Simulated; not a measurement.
# GaO2 (doublet): PBE, r2SCAN, PBE0, B3LYP, wB97M-V, B2PLYP, RPA-PBE over vertical spin and charge gaps, cc-pVTZ

How well do these functionals follow the top wave-function level for GaO2 (doublet) over vertical spin and charge gaps?

Computed with an electronic-structure code, Gaussian basis. Level: cc-pVTZ, all electrons in the functionals, frozen cores in the correlation of double hybrids and RPA.

To be run: PBE, r2SCAN, PBE0, B3LYP, wB97M-V, B2PLYP, RPA-PBE, at charge 0, doublet; charge 0, quartet; charge 1, singlet; charge 1, triplet.

10 further runs of the same task are left out: 4 for a known fault of the program, 1 that didn't finish, 5 set aside as unsound or not needed.

## Step 1: The geometry

The geometry is a PBE0/def2-TZVP stationary point (not a proven minimum). No spin-orbit coupling is included. The filled d shell of Ga may be among the frozen orbitals whatever the setting's name suggests; the logs give the count.

3 atoms, charge 0, spin multiplicity 2.

Atoms are counted from 1 here; the program's logs count them from 0.

Bond lengths: Ga1–O2 1.857 Å, O2–O3 1.292 Å. Angles: Ga1–O2–O3 180.0°.

No dispersion term is added; wB97M-V holds VV10 nonlocal correlation. B3LYP takes the VWN-RPA correlation.

The geometry shown and the zero of energy belong to the point charge 0, doublet. The yardstick, UCCSD(T), and other wave-function levels (R restricted, U unrestricted, valence and pair active spaces) come from earlier runs.

## Step 2: PBE, charge 0, doublet

The input, in.yaml:

```yaml
crystal:
  periodic: [false, false, false]
  atoms:
    - {symbol: Ga, position_ang: [0.000000, 0.000000, 1.669000]}
    - {symbol: O, position_ang: [0.000000, 0.000000, -0.188300]}
    - {symbol: O, position_ang: [0.000000, 0.000000, -1.480700]}
basis:
  gaussian: {orbitals: cc-pVTZ}
magnetization: {spin_polarized: true, initial_magnetization: 1}
hamiltonian: {xc: {name: PBE}}
output: {orbitals: {seedname: orbitals}}
```

Launch:

```sh
dft run in.yaml --threads 2 --pin off --events-out ev --progress --plain --max-ram 24576MiB --backend cuda --devices 0, --max-vram 18GiB
```

Output, shortened:

```text
Functional definition: PBE
  name "PBE"
  cite "Perdew, Burke & Ernzerhof, Phys. Rev. Lett. 77, 3865 (1996) doi:10.1103/PhysRevLett.77.3865"
  parent pbe
[...]
697 factors; their error is unknown
[...]
mean field -56459.56510758 eV, -2074.8507480360 hartree, gradient 5.5e-5 eV, S^2 0.754160; 4 other end points of the search recorded, 0 dependent functions left out
reference -56459.56513769 eV, -2074.8507491423 hartree; 24, 23 occupied and 79, 80 virtual orbitals, 697 factors
Total energy: -56459.56513769 eV, -2074.8507491423 hartree
```

Run time: 12 s. Hardware: 1 × H100 (card shared with other runs) with 2 threads of AMD EPYC 7R13, shared host; peak host memory 0.77 GiB.

From the report: ⟨S²⟩ of the determinant 0.754 (pure doublet: 0.75).

## Step 3: PBE, charge 0, quartet

Changes to in.yaml since step 2:

```diff
@@ -8,3 +8,3 @@
   gaussian: {orbitals: cc-pVTZ}
-magnetization: {spin_polarized: true, initial_magnetization: 1}
+magnetization: {spin_polarized: true, initial_magnetization: 3}
 hamiltonian: {xc: {name: PBE}}
```

Same command.

Output, shortened:

```text
Functional definition: PBE
  name "PBE"
  cite "Perdew, Burke & Ernzerhof, Phys. Rev. Lett. 77, 3865 (1996) doi:10.1103/PhysRevLett.77.3865"
  parent pbe
[...]
697 factors; their error is unknown
[...]
mean field -56456.23665502 eV, -2074.7284296603 hartree, gradient 2.7e-6 eV, S^2 3.758535; 17 other end points of the search recorded, 0 dependent functions left out
reference -56456.23668818 eV, -2074.7284308789 hartree; 25, 22 occupied and 78, 81 virtual orbitals, 697 factors
Total energy: -56456.23668818 eV, -2074.7284308789 hartree
```

It took 28 s on 1 × H100 (card shared with other runs) with 2 threads of AMD EPYC 7R13, shared host; peak host memory 0.77 GiB.

From the report: ⟨S²⟩ of the determinant 3.759 (pure quartet: 3.75).

From charge 0, doublet: +321.1 kJ/mol.

## Step 4: PBE, charge 1, singlet

Changes to in.yaml since step 3:

```diff
@@ -8,3 +8,4 @@
   gaussian: {orbitals: cc-pVTZ}
-magnetization: {spin_polarized: true, initial_magnetization: 3}
+total_charge: 1
+magnetization: {spin_polarized: true, initial_magnetization: 0}
 hamiltonian: {xc: {name: PBE}}
```

Launch:

```sh
dft run in.yaml --threads 1 --pin off --events-out ev --progress --plain --max-ram 4096MiB --backend cpu
```

Output, shortened:

```text
Functional definition: PBE
  name "PBE"
  cite "Perdew, Burke & Ernzerhof, Phys. Rev. Lett. 77, 3865 (1996) doi:10.1103/PhysRevLett.77.3865"
  parent pbe
[...]
697 factors; their error is unknown
[...]
mean field -56450.65900448 eV, -2074.5234547838 hartree, gradient 1.2e-5 eV, S^2 1.002319; 8 other end points of the search recorded, 0 dependent functions left out
reference -56450.65903719 eV, -2074.5234559857 hartree; 23, 23 occupied and 80, 80 virtual orbitals, 697 factors
Total energy: -56450.65903719 eV, -2074.5234559857 hartree
```

It took 15 s on 1 thread of AMD EPYC 7R13, shared host.

From the report: ⟨S²⟩ of the determinant 1.002 (pure singlet: 0.00). The determinant is far from a pure spin state, so its energy mixes those of several spin states (harmless only where they are near-degenerate, as at dissociation).

From charge 0, doublet: +859.3 kJ/mol.

## Step 5: PBE, charge 1, triplet

Changes to in.yaml since step 4:

```diff
@@ -9,3 +9,3 @@
 total_charge: 1
-magnetization: {spin_polarized: true, initial_magnetization: 0}
+magnetization: {spin_polarized: true, initial_magnetization: 2}
 hamiltonian: {xc: {name: PBE}}
```

Launch:

```sh
dft run in.yaml --threads 2 --pin off --events-out ev --progress --plain --max-ram 24576MiB --backend cuda --devices 0, --max-vram 18GiB
```

Output, shortened:

```text
Functional definition: PBE
  name "PBE"
  cite "Perdew, Burke & Ernzerhof, Phys. Rev. Lett. 77, 3865 (1996) doi:10.1103/PhysRevLett.77.3865"
  parent pbe
[...]
697 factors; their error is unknown
[...]
mean field -56451.04739682 eV, -2074.5377279389 hartree, gradient 2.2e-5 eV, S^2 2.005608; 4 other end points of the search recorded, 0 dependent functions left out
reference -56451.04742949 eV, -2074.5377291394 hartree; 24, 22 occupied and 79, 81 virtual orbitals, 697 factors
Total energy: -56451.04742949 eV, -2074.5377291394 hartree
```

Wall time 9.5 s (1 × H100 (card shared with other runs) with 2 threads of AMD EPYC 7R13, shared host); peak host memory 0.77 GiB.

From the report: ⟨S²⟩ of the determinant 2.006 (pure triplet: 2.00).

From charge 0, doublet: +821.8 kJ/mol.

## Step 6: r2SCAN, charge 0, doublet

The input, in.yaml:

```yaml
crystal:
  periodic: [false, false, false]
  atoms:
    - {symbol: Ga, position_ang: [0.000000, 0.000000, 1.669000]}
    - {symbol: O, position_ang: [0.000000, 0.000000, -0.188300]}
    - {symbol: O, position_ang: [0.000000, 0.000000, -1.480700]}
basis:
  gaussian: {orbitals: cc-pVTZ}
magnetization: {spin_polarized: true, initial_magnetization: 1}
hamiltonian: {xc: {name: r2SCAN}}
output: {forces: true}
```

Same command.

Output:

```text
Functional definition: r2SCAN
  name "r2SCAN"
  cite "Furness, Kaplan, Ning, Perdew & Sun, J. Phys. Chem. Lett. 11, 8208 (2020) doi:10.1021/acs.jpclett.0c02405"
  cite "Furness, Kaplan, Ning, Perdew & Sun, J. Phys. Chem. Lett. 11, 9248 (2020) doi:10.1021/acs.jpclett.0c03077"
  parent r2scan
  parameter k0 = 0.174
  parameter k1 = 0.065
  parameter a1 = 4.9479
  exchange = r2scan_x(k0 = k0, k1 = k1, a1 = a1)
  correlation = r2scan_c
the host takes the grids with the factors
697 factors; their error is unknown
mean field evaluation 1: about -56450.5630 eV, gradient 5.3e1 eV
mean field evaluation 2: about -55995.1480 eV, gradient 2.2e2 eV
mean field evaluation 4: about -56467.9687 eV, gradient 1.6e1 eV
mean field evaluation 8: about -56469.0571 eV, gradient 4.1e-1 eV
mean field evaluation 16: about -56469.0438 eV, gradient 2.3e-3 eV
mean field evaluation 32: about -56468.7258 eV, gradient 8.5e0 eV
mean field -56469.04384474 eV, -2075.1990852016 hartree, gradient 6.6e-5 eV, S^2 0.758145; 4 other end points of the search recorded, 0 dependent functions left out
the calculation of the forces begins
reference -56469.04385791 eV, -2075.1990856856 hartree; 24, 23 occupied and 79, 80 virtual orbitals, 697 factors
Total energy: -56469.04385791 eV, -2075.1990856856 hartree
Atom 0 at     0.000000     0.000000     1.669000 Å, force     0.000000    -0.000000    -0.029230 eV/Å
Atom 1 at     0.000000     0.000000    -0.188300 Å, force    -0.000000    -0.000000     0.574406 eV/Å
Atom 2 at     0.000000     0.000000    -1.480700 Å, force     0.000000     0.000000    -0.545176 eV/Å
Dipole moment:     0.000000    -0.000000     0.597524 e Å
```

Wall time 22 s (1 × H100 (card shared with other runs) with 2 threads of AMD EPYC 7R13, shared host); peak host memory 0.82 GiB.

From the report: ⟨S²⟩ of the determinant 0.758 (pure doublet: 0.75).

## Step 7: r2SCAN, charge 0, quartet

Changes to in.yaml since step 6:

```diff
@@ -8,4 +8,3 @@
   gaussian: {orbitals: cc-pVTZ}
-magnetization: {spin_polarized: true, initial_magnetization: 1}
+magnetization: {spin_polarized: true, initial_magnetization: 3}
 hamiltonian: {xc: {name: r2SCAN}}
-output: {forces: true}
```

Launched as before.

Output, shortened:

```text
Functional definition: r2SCAN
  name "r2SCAN"
  cite "Furness, Kaplan, Ning, Perdew & Sun, J. Phys. Chem. Lett. 11, 8208 (2020) doi:10.1021/acs.jpclett.0c02405"
  cite "Furness, Kaplan, Ning, Perdew & Sun, J. Phys. Chem. Lett. 11, 9248 (2020) doi:10.1021/acs.jpclett.0c03077"
  parent r2scan
[...]
697 factors; their error is unknown
[...]
mean field -56465.77955208 eV, -2075.0791246589 hartree, gradient 3.0e-6 eV, S^2 3.773795; 16 other end points of the search recorded, 0 dependent functions left out
reference -56465.77956539 eV, -2075.0791251479 hartree; 25, 22 occupied and 78, 81 virtual orbitals, 697 factors
Total energy: -56465.77956539 eV, -2075.0791251479 hartree
```

Wall time 16 s (1 × H100 (card shared with other runs) with 2 threads of AMD EPYC 7R13, shared host); peak host memory 0.79 GiB.

From the report: ⟨S²⟩ of the determinant 3.774 (pure quartet: 3.75).

From charge 0, doublet: +315.0 kJ/mol.

## Step 8: r2SCAN, charge 1, singlet

Changes to in.yaml since step 7:

```diff
@@ -8,3 +8,5 @@
   gaussian: {orbitals: cc-pVTZ}
-magnetization: {spin_polarized: true, initial_magnetization: 3}
+total_charge: 1
+magnetization: {spin_polarized: true, initial_magnetization: 0}
 hamiltonian: {xc: {name: r2SCAN}}
+output: {forces: true}
```

Launch:

```sh
dft run in.yaml --threads 1 --pin off --events-out ev --progress --plain --max-ram 4096MiB --backend cpu
```

Output:

```text
Functional definition: r2SCAN
  name "r2SCAN"
  cite "Furness, Kaplan, Ning, Perdew & Sun, J. Phys. Chem. Lett. 11, 8208 (2020) doi:10.1021/acs.jpclett.0c02405"
  cite "Furness, Kaplan, Ning, Perdew & Sun, J. Phys. Chem. Lett. 11, 9248 (2020) doi:10.1021/acs.jpclett.0c03077"
  parent r2scan
  parameter k0 = 0.174
  parameter k1 = 0.065
  parameter a1 = 4.9479
  exchange = r2scan_x(k0 = k0, k1 = k1, a1 = a1)
  correlation = r2scan_c
697 factors; their error is unknown
mean field evaluation 1: about -56415.7178 eV, gradient 8.7e1 eV
mean field evaluation 2: about -55826.7044 eV, gradient 2.3e2 eV
mean field evaluation 4: about -56455.3549 eV, gradient 2.4e1 eV
mean field evaluation 8: about -56458.4539 eV, gradient 6.9e0 eV
mean field evaluation 16: about -56459.1625 eV, gradient 2.4e0 eV
mean field evaluation 32: about -56460.0040 eV, gradient 2.9e-1 eV
mean field evaluation 64: about -56459.9532 eV, gradient 1.4e0 eV
mean field evaluation 96: about -56459.9913 eV, gradient 5.6e-4 eV
mean field evaluation 128: about -56457.7800 eV, gradient 5.8e0 eV
mean field evaluation 160: about -56458.1083 eV, gradient 2.1e0 eV
mean field evaluation 192: about -56458.5089 eV, gradient 8.8e0 eV
mean field -56459.99127368 eV, -2074.8664093510 hartree, gradient 2.4e-5 eV, S^2 1.005086; 12 other end points of the search recorded, 0 dependent functions left out
the calculation of the forces begins
reference -56459.99128453 eV, -2074.8664097499 hartree; 23, 23 occupied and 80, 80 virtual orbitals, 697 factors
Total energy: -56459.99128453 eV, -2074.8664097499 hartree
Atom 0 at     0.000000     0.000000     1.669000 Å, force     0.000000    -0.000000     3.973144 eV/Å
Atom 1 at     0.000000     0.000000    -0.188300 Å, force    -0.000000    -0.000000    -7.848931 eV/Å
Atom 2 at     0.000000     0.000000    -1.480700 Å, force     0.000000     0.000000     3.875787 eV/Å
Dipole moment:     0.000000    -0.000000    -0.119774 e Å
```

Run time: 45 s. Hardware: 1 thread of AMD EPYC 7R13, shared host; peak memory 0.27 GiB.

From the report: ⟨S²⟩ of the determinant 1.005 (pure singlet: 0.00). The determinant is far from a pure spin state, so its energy mixes those of several spin states (harmless only where they are near-degenerate, as at dissociation).

From charge 0, doublet: +873.4 kJ/mol.

## Step 9: r2SCAN, charge 1, triplet

Changes to in.yaml since step 8:

```diff
@@ -9,4 +9,3 @@
 total_charge: 1
-magnetization: {spin_polarized: true, initial_magnetization: 0}
+magnetization: {spin_polarized: true, initial_magnetization: 2}
 hamiltonian: {xc: {name: r2SCAN}}
-output: {forces: true}
```

Launch:

```sh
dft run in.yaml --threads 2 --pin off --events-out ev --progress --plain --max-ram 24576MiB --backend cuda --devices 0, --max-vram 18GiB
```

Output, shortened:

```text
Functional definition: r2SCAN
  name "r2SCAN"
  cite "Furness, Kaplan, Ning, Perdew & Sun, J. Phys. Chem. Lett. 11, 8208 (2020) doi:10.1021/acs.jpclett.0c02405"
  cite "Furness, Kaplan, Ning, Perdew & Sun, J. Phys. Chem. Lett. 11, 9248 (2020) doi:10.1021/acs.jpclett.0c03077"
  parent r2scan
[...]
697 factors; their error is unknown
[...]
mean field -56460.49009934 eV, -2074.8847408562 hartree, gradient 5.0e-5 eV, S^2 2.011963; 4 other end points of the search recorded, 0 dependent functions left out
reference -56460.49011016 eV, -2074.8847412535 hartree; 24, 22 occupied and 79, 81 virtual orbitals, 697 factors
Total energy: -56460.49011016 eV, -2074.8847412535 hartree
```

It took 11 s on 1 × H100 (card shared with other runs) with 2 threads of AMD EPYC 7R13, shared host; peak host memory 0.79 GiB.

From the report: ⟨S²⟩ of the determinant 2.012 (pure triplet: 2.00).

From charge 0, doublet: +825.3 kJ/mol.

## Step 10: PBE0, charge 0, doublet

Changes to in.yaml since step 9:

```diff
@@ -8,4 +8,4 @@
   gaussian: {orbitals: cc-pVTZ}
-total_charge: 1
-magnetization: {spin_polarized: true, initial_magnetization: 2}
-hamiltonian: {xc: {name: r2SCAN}}
+magnetization: {spin_polarized: true, initial_magnetization: 1}
+hamiltonian: {xc: {name: PBE0}}
+output: {forces: true, orbitals: {seedname: orbitals}}
```

Launched as before.

Output, shortened:

```text
Functional definition: PBE0
  name "PBE0"
  cite "Adamo & Barone, J. Chem. Phys. 110, 6158 (1999) doi:10.1063/1.478522"
  cite "Perdew, Burke & Ernzerhof, Phys. Rev. Lett. 77, 3865 (1996) doi:10.1103/PhysRevLett.77.3865"
  parent pbe
[...]
734 factors; their error is unknown
[...]
mean field -56460.06295835 eV, -2074.8690437141 hartree, gradient 4.7e-5 eV, S^2 0.755189; 0 other end points of the search recorded, 0 dependent functions left out
[...]
reference -56460.06298094 eV, -2074.8690445442 hartree; 24, 23 occupied and 79, 80 virtual orbitals, 734 factors
Total energy: -56460.06298094 eV, -2074.8690445442 hartree
Atom 0 at     0.000000     0.000000     1.669000 Å, force    -0.000000     0.000000    -0.038997 eV/Å
Atom 1 at     0.000000     0.000000    -0.188300 Å, force     0.000000    -0.000000     0.088695 eV/Å
Atom 2 at     0.000000     0.000000    -1.480700 Å, force    -0.000000     0.000000    -0.049698 eV/Å
Dipole moment:     0.000000     0.000000     0.680079 e Å
```

Wall time 18 s (1 × H100 (card shared with other runs) with 2 threads of AMD EPYC 7R13, shared host); peak host memory 0.79 GiB.

From the report: ⟨S²⟩ of the determinant 0.755 (pure doublet: 0.75).

## Step 11: PBE0, charge 0, quartet

Changes to in.yaml since step 10:

```diff
@@ -8,4 +8,4 @@
   gaussian: {orbitals: cc-pVTZ}
-magnetization: {spin_polarized: true, initial_magnetization: 1}
+magnetization: {spin_polarized: true, initial_magnetization: 3}
 hamiltonian: {xc: {name: PBE0}}
-output: {forces: true, orbitals: {seedname: orbitals}}
+output: {orbitals: {seedname: orbitals}}
```

Same command.

Output, shortened:

```text
Functional definition: PBE0
  name "PBE0"
  cite "Adamo & Barone, J. Chem. Phys. 110, 6158 (1999) doi:10.1063/1.478522"
  cite "Perdew, Burke & Ernzerhof, Phys. Rev. Lett. 77, 3865 (1996) doi:10.1103/PhysRevLett.77.3865"
  parent pbe
[...]
734 factors; their error is unknown
[...]
mean field -56456.65334945 eV, -2074.7437428982 hartree, gradient 5.3e-6 eV, S^2 3.767254; 11 other end points of the search recorded, 0 dependent functions left out
reference -56456.65337418 eV, -2074.7437438070 hartree; 25, 22 occupied and 78, 81 virtual orbitals, 734 factors
Total energy: -56456.65337418 eV, -2074.7437438070 hartree
```

Run time: 10 s. Hardware: 1 × H100 (card shared with other runs) with 2 threads of AMD EPYC 7R13, shared host; peak host memory 0.78 GiB.

From the report: ⟨S²⟩ of the determinant 3.767 (pure quartet: 3.75).

From charge 0, doublet: +329.0 kJ/mol.

The fields below are evaluated on a grid from the run's orbitals.

Frontier orbitals at PBE0/cc-pVTZ (alpha spin), with the share of their density that lies nearest to each atom:

```
orbital  energy (eV)            lies on
 HOMO-1        -8.43   Ga1 88 %; O2 7 %
   HOMO        -3.15  Ga1 86 %; O2 14 %
   LUMO        -1.34  Ga1 85 %; O2 14 %
```

ELF in a plane through or near 3 of the atoms.

Ten even steps from '0' (0.00) to '9' (0.96):
```
0000000000000013578877541000
0000000000000002699998862100
0000000000000001599999984100
0000000000000001499999985200
0000000111000000499999986200
0000001343101210277789986310
0000013676424641143346786300
0000025888647884112223575200
0000137887767786136642365200
0000147861473177156562255200
0000147861473167156562254200
0000137887767886136742365200
0000025888647874122223575200
0000013676424541143346786300
0000001343101110277889986310
0000000111000000499999986200
0000000000000001499999985200
0000000000000001599999984100
0000000000000002699998862100
0000000000000013578887641000
```
The map spans 8.5 Å across and 5.2 Å up, centred on the molecule. Atoms in the plane (x, y in Å): Ga1 (1.7, 0.0), O2 (-0.2, 0.0), O3 (-1.5, 0.0).

On the surface of density 0.002 e/bohr³ the electrostatic potential runs from -1.25 V near Ga1 to 1.70 V near O2.

The spin density lies nearest to O2, O3 about 36 % each; Ga1 29 %.

## Step 12: PBE0, charge 1, singlet

Changes to in.yaml since step 11:

```diff
@@ -8,4 +8,5 @@
   gaussian: {orbitals: cc-pVTZ}
-magnetization: {spin_polarized: true, initial_magnetization: 3}
+total_charge: 1
+magnetization: {spin_polarized: true, initial_magnetization: 0}
 hamiltonian: {xc: {name: PBE0}}
-output: {orbitals: {seedname: orbitals}}
+output: {forces: true, orbitals: {seedname: orbitals}}
```

Launch:

```sh
dft run in.yaml --threads 1 --pin off --events-out ev --progress --plain --max-ram 4096MiB --backend cpu
```

Output, shortened:

```text
Functional definition: PBE0
  name "PBE0"
  cite "Adamo & Barone, J. Chem. Phys. 110, 6158 (1999) doi:10.1063/1.478522"
  cite "Perdew, Burke & Ernzerhof, Phys. Rev. Lett. 77, 3865 (1996) doi:10.1103/PhysRevLett.77.3865"
  parent pbe
[...]
734 factors; their error is unknown
[...]
mean field -56451.02430537 eV, -2074.5368793436 hartree, gradient 5.7e-5 eV, S^2 1.005456; 6 other end points of the search recorded, 0 dependent functions left out
[...]
reference -56451.02432916 eV, -2074.5368802179 hartree; 23, 23 occupied and 80, 80 virtual orbitals, 734 factors
Total energy: -56451.02432916 eV, -2074.5368802179 hartree
Atom 0 at     0.000000     0.000000     1.669000 Å, force     0.000000     0.000000     4.292384 eV/Å
Atom 1 at     0.000000     0.000000    -0.188300 Å, force     0.000000    -0.000000    -9.420197 eV/Å
Atom 2 at     0.000000     0.000000    -1.480700 Å, force    -0.000000     0.000000     5.127813 eV/Å
Dipole moment:     0.000000    -0.000000    -0.104708 e Å
```

Run time: 18 s. Hardware: 1 thread of AMD EPYC 7R13, shared host; peak memory 0.31 GiB.

From the report: ⟨S²⟩ of the determinant 1.005 (pure singlet: 0.00). The determinant is far from a pure spin state, so its energy mixes those of several spin states (harmless only where they are near-degenerate, as at dissociation).

From charge 0, doublet: +872.1 kJ/mol.

## Step 13: PBE0, charge 1, triplet

Changes to in.yaml since step 12:

```diff
@@ -9,4 +9,4 @@
 total_charge: 1
-magnetization: {spin_polarized: true, initial_magnetization: 0}
+magnetization: {spin_polarized: true, initial_magnetization: 2}
 hamiltonian: {xc: {name: PBE0}}
-output: {forces: true, orbitals: {seedname: orbitals}}
+output: {orbitals: {seedname: orbitals}}
```

Launch:

```sh
dft run in.yaml --threads 2 --pin off --events-out ev --progress --plain --max-ram 24576MiB --backend cuda --devices 0, --max-vram 18GiB
```

Output, shortened:

```text
Functional definition: PBE0
  name "PBE0"
  cite "Adamo & Barone, J. Chem. Phys. 110, 6158 (1999) doi:10.1063/1.478522"
  cite "Perdew, Burke & Ernzerhof, Phys. Rev. Lett. 77, 3865 (1996) doi:10.1103/PhysRevLett.77.3865"
  parent pbe
[...]
734 factors; their error is unknown
[...]
mean field -56451.48450839 eV, -2074.5537914928 hartree, gradient 3.0e-5 eV, S^2 2.011134; 2 other end points of the search recorded, 0 dependent functions left out
reference -56451.48453219 eV, -2074.5537923673 hartree; 24, 22 occupied and 79, 81 virtual orbitals, 734 factors
Total energy: -56451.48453219 eV, -2074.5537923673 hartree
```

It took 9.5 s on 1 × H100 (card shared with other runs) with 2 threads of AMD EPYC 7R13, shared host; peak host memory 0.78 GiB.

From the report: ⟨S²⟩ of the determinant 2.011 (pure triplet: 2.00).

From charge 0, doublet: +827.7 kJ/mol.

[end of part 1 of 3]
